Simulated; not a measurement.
# B2Cl2F2H4N2: one molecule under many settings, part 2 of 2

Gaussian basis; the settings change from run to run. Earlier steps stand in the parts before.

## 8. BHLYP/def2-TZVPP

Options: charge -1, multiplicity 2, D3(BJ) with three-body dispersion.

in.yaml reads:

```yaml
crystal:
  periodic: [false, false, false]
  atoms:
    - {symbol: F, position_ang: [-0.154403, -1.681409, -1.382967]}
    - {symbol: B, position_ang: [-0.569106, -0.534302, -0.783064]}
    - {symbol: Cl, position_ang: [-2.172211, 0.113984, -1.352175]}
    - {symbol: N, position_ang: [0.572570, 0.576301, -0.807033]}
    - {symbol: B, position_ang: [0.668669, 0.433744, 0.776596]}
    - {symbol: F, position_ang: [1.857481, -0.108012, 1.152054]}
    - {symbol: Cl, position_ang: [0.199131, 1.968479, 1.635765]}
    - {symbol: N, position_ang: [-0.496155, -0.652480, 0.803805]}
    - {symbol: H, position_ang: [1.414066, 0.283243, -1.292924]}
    - {symbol: H, position_ang: [0.285192, 1.486579, -1.143986]}
    - {symbol: H, position_ang: [-1.335192, -0.376520, 1.298365]}
    - {symbol: H, position_ang: [-0.193143, -1.564706, 1.129562]}
basis:
  gaussian: {orbitals: def2-TZVPP}
total_charge: -1
magnetization: {spin_polarized: true, initial_magnetization: 1}
hamiltonian: {xc: {name: BHLYP}, dispersion: d3bjatm}
output: {forces: true}
```

The run is started by

```
dft run in.yaml --threads 4 --pin off --events-out ev --progress --plain --max-ram 11315MiB
```

Output:

```text
Functional definition: BHLYP
  name "BHLYP"
  cite "Becke, J. Chem. Phys. 98, 1372 (1993) doi:10.1063/1.464304"
  cite "Becke, Phys. Rev. A 38, 3098 (1988) doi:10.1103/PhysRevA.38.3098"
  cite "Lee, Yang & Parr, Phys. Rev. B 37, 785 (1988) doi:10.1103/PhysRevB.37.785"
  parameter a = 0.5
  exchange = (1 - a)*b88_x + a*exact_x
  correlation = lyp_c
2030 factors; their error is unknown
mean field evaluation 1: about -34879.9920 eV, gradient 3.5e1 eV
mean field evaluation 2: about -34880.7850 eV, gradient 3.3e1 eV
mean field evaluation 4: about -34884.4770 eV, gradient 1.5e0 eV
mean field evaluation 8: about -34884.4911 eV, gradient 1.0e-1 eV
mean field evaluation 16: about -34884.6989 eV, gradient 3.5e-3 eV
mean field -34884.69888035 eV, -1281.9890381548 hartree, gradient 3.1e-5 eV, S^2 0.750611; 2 other end points of the search recorded, 0 dependent functions left out
the calculation of the forces begins
reference -34884.69907550 eV, -1281.9890453262 hartree; 41, 40 occupied and 285, 286 virtual orbitals, 2030 factors
Total energy: -34885.19191724 eV, -1282.0071569261 hartree
Atom 0 at    -0.154403    -1.681409    -1.382967 Å, force    -0.349230     0.103375    -0.152822 eV/Å
Atom 1 at    -0.569106    -0.534302    -0.783064 Å, force     0.894790    -0.134950     0.490650 eV/Å
Atom 2 at    -2.172211     0.113984    -1.352175 Å, force    -0.311346    -0.020258    -0.221953 eV/Å
Atom 3 at     0.572570     0.576301    -0.807033 Å, force    -0.435148    -0.442400     0.619945 eV/Å
Atom 4 at     0.668669     0.433744     0.776596 Å, force     0.015102    -0.823292    -0.618077 eV/Å
Atom 5 at     1.857481    -0.108012     1.152054 Å, force    -0.061150     0.328848     0.210312 eV/Å
Atom 6 at     0.199131     1.968479     1.635765 Å, force     0.067960     0.276525     0.256090 eV/Å
Atom 7 at    -0.496155    -0.652480     0.803805 Å, force     0.382776     0.497782    -0.612763 eV/Å
Atom 8 at     1.414066     0.283243    -1.292924 Å, force     0.160722     0.093224    -0.185517 eV/Å
Atom 9 at     0.285192     1.486579    -1.143986 Å, force     0.052816     0.376516    -0.275536 eV/Å
Atom 10 at    -1.335192    -0.376520     1.298365 Å, force    -0.339590    -0.074458     0.315798 eV/Å
Atom 11 at    -0.193143    -1.564706     1.129562 Å, force    -0.077702    -0.180913     0.173872 eV/Å
Dipole moment:    -0.145211     0.153036     0.020282 e Å
```

Wall time 29 s (4 threads of Arm Neoverse V1, shared host); peak memory 1.7 GiB.

Largest force 1.030 eV/Å, ⟨S²⟩ 0.751.

## 9. PBE0/x2c-TZVPPall

Set apart from the defaults: atoms shaken by 0.08 Å, density fitting with cc-pVTZ-jkfit.

in.yaml reads:

```yaml
crystal:
  periodic: [false, false, false]
  atoms:
    - {symbol: F, position_ang: [-0.155454, -1.636150, -1.292145]}
    - {symbol: B, position_ang: [-0.614435, -0.498988, -0.760635]}
    - {symbol: Cl, position_ang: [-2.207367, 0.240836, -1.307683]}
    - {symbol: N, position_ang: [0.607285, 0.748775, -0.786975]}
    - {symbol: B, position_ang: [0.810904, 0.361359, 0.791376]}
    - {symbol: F, position_ang: [1.990071, -0.164334, 1.227857]}
    - {symbol: Cl, position_ang: [-0.009550, 2.084235, 1.553153]}
    - {symbol: N, position_ang: [-0.473334, -0.643907, 0.812704]}
    - {symbol: H, position_ang: [1.440868, 0.304844, -1.299828]}
    - {symbol: H, position_ang: [0.226757, 1.523951, -1.126853]}
    - {symbol: H, position_ang: [-1.373666, -0.432896, 1.345489]}
    - {symbol: H, position_ang: [-0.143514, -1.499144, 0.923360]}
basis:
  gaussian: {orbitals: x2c-TZVPPall, fitting: {mean_field: cc-pVTZ-jkfit}}
hamiltonian: {xc: {name: PBE0}}
output: {forces: true}
```

Launched as before.

Output:

```text
Functional definition: PBE0
  name "PBE0"
  cite "Adamo & Barone, J. Chem. Phys. 110, 6158 (1999) doi:10.1063/1.478522"
  cite "Perdew, Burke & Ernzerhof, Phys. Rev. Lett. 77, 3865 (1996) doi:10.1103/PhysRevLett.77.3865"
  parent pbe
  parameter a = 0.25
  parameter kappa = 0.804
  parameter beta = 0.06672455060314922
  exchange = (1 - a)*pbe_x(kappa = kappa, mu = beta*pi^2/3) + a*exact_x
  correlation = pbe_c(beta = beta)
836 factors; integrals over basis functions are off by at most 1.4e0 eV
mean field evaluation 1: about -34945.3998 eV, gradient 7.4e1 eV
mean field evaluation 2: about -34939.1925 eV, gradient 9.1e1 eV
mean field evaluation 4: about -34954.6565 eV, gradient 3.9e0 eV
mean field evaluation 8: about -34954.6826 eV, gradient 9.1e-2 eV
mean field evaluation 16: about -34954.6826 eV, gradient 2.5e-5 eV
mean field -34954.68262313 eV, -1284.5608932652 hartree, gradient 2.5e-5 eV, S^2 0.000000; 0 other end points of the search recorded, 0 dependent functions left out
the calculation of the forces begins
reference -34954.68265679 eV, -1284.5608945020 hartree; 40, 40 occupied and 286, 286 virtual orbitals, 836 factors
Total energy: -34954.68265679 eV, -1284.5608945020 hartree
Relativity: scalar
Atom 0 at    -0.155454    -1.636150    -1.292145 Å, force     0.035640    -0.366259    -0.810250 eV/Å
Atom 1 at    -0.614435    -0.498988    -0.760635 Å, force     0.367167     2.031338     0.707445 eV/Å
Atom 2 at    -2.207367     0.240836    -1.307683 Å, force     0.549884    -0.514384     0.059015 eV/Å
Atom 3 at     0.607285     0.748775    -0.786975 Å, force     3.475392    -8.567415     1.775031 eV/Å
Atom 4 at     0.810904     0.361359     0.791376 Å, force    -2.442591     2.648613    -0.053985 eV/Å
Atom 5 at     1.990071    -0.164334     1.227857 Å, force    -1.382404     0.693611    -0.680016 eV/Å
Atom 6 at    -0.009550     2.084235     1.553153 Å, force     1.146781    -1.536347    -0.029339 eV/Å
Atom 7 at    -0.473334    -0.643907     0.812704 Å, force    -2.181462     5.186344    -0.460979 eV/Å
Atom 8 at     1.440868     0.304844    -1.299828 Å, force    -1.775468     1.595123     0.367105 eV/Å
Atom 9 at     0.226757     1.523951    -1.126853 Å, force    -1.266974     4.363475    -1.456734 eV/Å
Atom 10 at    -1.373666    -0.432896     1.345489 Å, force     2.170594    -0.288975    -0.717445 eV/Å
Atom 11 at    -0.143514    -1.499144     0.923360 Å, force     1.303441    -5.245125     1.300152 eV/Å
Dipole moment:     0.123539    -0.436503    -0.172091 e Å
```

It took 7 s on 4 threads of Arm Neoverse V1, shared host; peak memory 0.76 GiB.

Largest force 9.414 eV/Å, dipole 2.33 D.

## 10. revPBE0/def2-TZVPD

Set apart from the defaults: finite nuclei, the search for lower states set to full.

in.yaml reads:

```yaml
crystal:
  periodic: [false, false, false]
  atoms:
    - {symbol: F, position_ang: [-0.154403, -1.681409, -1.382967]}
    - {symbol: B, position_ang: [-0.569106, -0.534302, -0.783064]}
    - {symbol: Cl, position_ang: [-2.172211, 0.113984, -1.352175]}
    - {symbol: N, position_ang: [0.572570, 0.576301, -0.807033]}
    - {symbol: B, position_ang: [0.668669, 0.433744, 0.776596]}
    - {symbol: F, position_ang: [1.857481, -0.108012, 1.152054]}
    - {symbol: Cl, position_ang: [0.199131, 1.968479, 1.635765]}
    - {symbol: N, position_ang: [-0.496155, -0.652480, 0.803805]}
    - {symbol: H, position_ang: [1.414066, 0.283243, -1.292924]}
    - {symbol: H, position_ang: [0.285192, 1.486579, -1.143986]}
    - {symbol: H, position_ang: [-1.335192, -0.376520, 1.298365]}
    - {symbol: H, position_ang: [-0.193143, -1.564706, 1.129562]}
basis:
  gaussian: {orbitals: def2-TZVPD, nuclear_model: gaussian}
hamiltonian: {xc: {name: revPBE0}}
scf: {lower_state_search: full}
output: {forces: true}
```

The command is unchanged.

Output:

```text
Functional definition: revPBE0
  name "revPBE0"
  cite "Zhang & Yang, Phys. Rev. Lett. 80, 890 (1998) doi:10.1103/PhysRevLett.80.890"
  cite "Adamo & Barone, J. Chem. Phys. 110, 6158 (1999) doi:10.1063/1.478522"
  cite "Perdew, Burke & Ernzerhof, Phys. Rev. Lett. 77, 3865 (1996) doi:10.1103/PhysRevLett.77.3865"
  parameter a = 0.25
  parameter kappa = 1.245
  parameter beta = 0.06672455060314922
  exchange = (1 - a)*pbe_x(kappa = kappa, mu = beta*pi^2/3) + a*exact_x
  correlation = pbe_c(beta = beta)
1902 factors; their error is unknown
mean field evaluation 1: about -34872.9309 eV, gradient 7.3e1 eV
mean field evaluation 2: about -34867.0331 eV, gradient 9.1e1 eV
mean field evaluation 4: about -34881.9184 eV, gradient 3.2e0 eV
mean field evaluation 8: about -34881.9432 eV, gradient 7.9e-2 eV
mean field evaluation 16: about -34882.0138 eV, gradient 3.8e-5 eV
mean field -34882.01380556 eV, -1281.8903634760 hartree, gradient 3.8e-5 eV, S^2 0.000000; 0 other end points of the search recorded, 0 dependent functions left out
the calculation of the forces begins
reference -34882.01388126 eV, -1281.8903662580 hartree; 40, 40 occupied and 316, 316 virtual orbitals, 1902 factors
Total energy: -34882.01388126 eV, -1281.8903662580 hartree
Atom 0 at    -0.154403    -1.681409    -1.382967 Å, force     0.054665    -0.193722    -0.111437 eV/Å
Atom 1 at    -0.569106    -0.534302    -0.783064 Å, force    -0.036562     0.028424    -0.002756 eV/Å
Atom 2 at    -2.172211     0.113984    -1.352175 Å, force    -0.177313     0.040881    -0.086354 eV/Å
Atom 3 at     0.572570     0.576301    -0.807033 Å, force     0.078181     0.099187    -0.123605 eV/Å
Atom 4 at     0.668669     0.433744     0.776596 Å, force    -0.025233     0.036903     0.011223 eV/Å
Atom 5 at     1.857481    -0.108012     1.152054 Å, force     0.202902    -0.077623     0.075481 eV/Å
Atom 6 at     0.199131     1.968479     1.635765 Å, force    -0.018494     0.165225     0.113864 eV/Å
Atom 7 at    -0.496155    -0.652480     0.803805 Å, force    -0.086519    -0.090403     0.124740 eV/Å
Atom 8 at     1.414066     0.283243    -1.292924 Å, force     0.004474     0.016386    -0.013802 eV/Å
Atom 9 at     0.285192     1.486579    -1.143986 Å, force     0.019055     0.001328    -0.015885 eV/Å
Atom 10 at    -1.335192    -0.376520     1.298365 Å, force    -0.000373    -0.020893     0.013331 eV/Å
Atom 11 at    -0.193143    -1.564706     1.129562 Å, force    -0.014782    -0.005692     0.015201 eV/Å
Dipole moment:     0.115714    -0.121883    -0.016175 e Å
```

Wall time 19 s (4 threads of Arm Neoverse V1, shared host); peak memory 1.8 GiB.

Largest force 0.230 eV/Å, dipole 0.81 D.

## 11. The runs in one table

```
              level  charge  multiplicity  geometry  functions  energy (eV)   time
B2PLYP/x2c-TZVPPall       0             1   relaxed        326   -34961.305    8 s
  SVWN5/aug-cc-pVDZ       0             1   relaxed        228   -34733.234  3.3 s
   B97/x2c-TZVPPall       0             1    shaken        326   -34956.035   91 s
  B97M-V/def2-TZVPD       0             1    shaken        356   -34865.685   27 s
     PBEsol/pcseg-2       0             1    shaken        304   -34796.805  4.7 s
PBE0-DH/aug-cc-pVDZ       0             1   relaxed        228   -34867.320   60 s
   BHLYP/def2-TZVPP      -1             2   relaxed        326   -34885.192   29 s
  PBE0/x2c-TZVPPall       0             1    shaken        326   -34954.683    7 s
 revPBE0/def2-TZVPD       0             1   relaxed        356   -34882.014   19 s
```

## 12. Outcome

What follows sums up all 2 parts.

| quantity | value |
| --- | --- |
| runs | 9 |
| quickest | SVWN5/aug-cc-pVDZ, 3.3 s |
| slowest | B97/x2c-TZVPPall, 91 s |
| spread of total energies, same state and geometry | 228.1 eV |
| dipole, same state and geometry | 0.81 to 0.89 D |

B97/x2c-TZVPPall took 27 times as long as SVWN5/aug-cc-pVDZ. The jobs differ in tasks and options as well as level. Total energies at one charge and spin differ by 228 eV between levels, so only differences within one level mean anything. Some of these runs are scalar-relativistic and others not, which shifts the totals of all-electron atoms past neon by several eV an atom and more; core potentials, where a basis has them, take the core out of the total altogether. At the PBE0-D4/def2-TZVP geometry and in the same state, the sound runs without point charges leave forces up to 0.89 eV/Å (SVWN5/aug-cc-pVDZ), against 39.1 eV/Å where the atoms were moved. At that geometry and state the dipole changes by 9 % between the lowest and highest value.
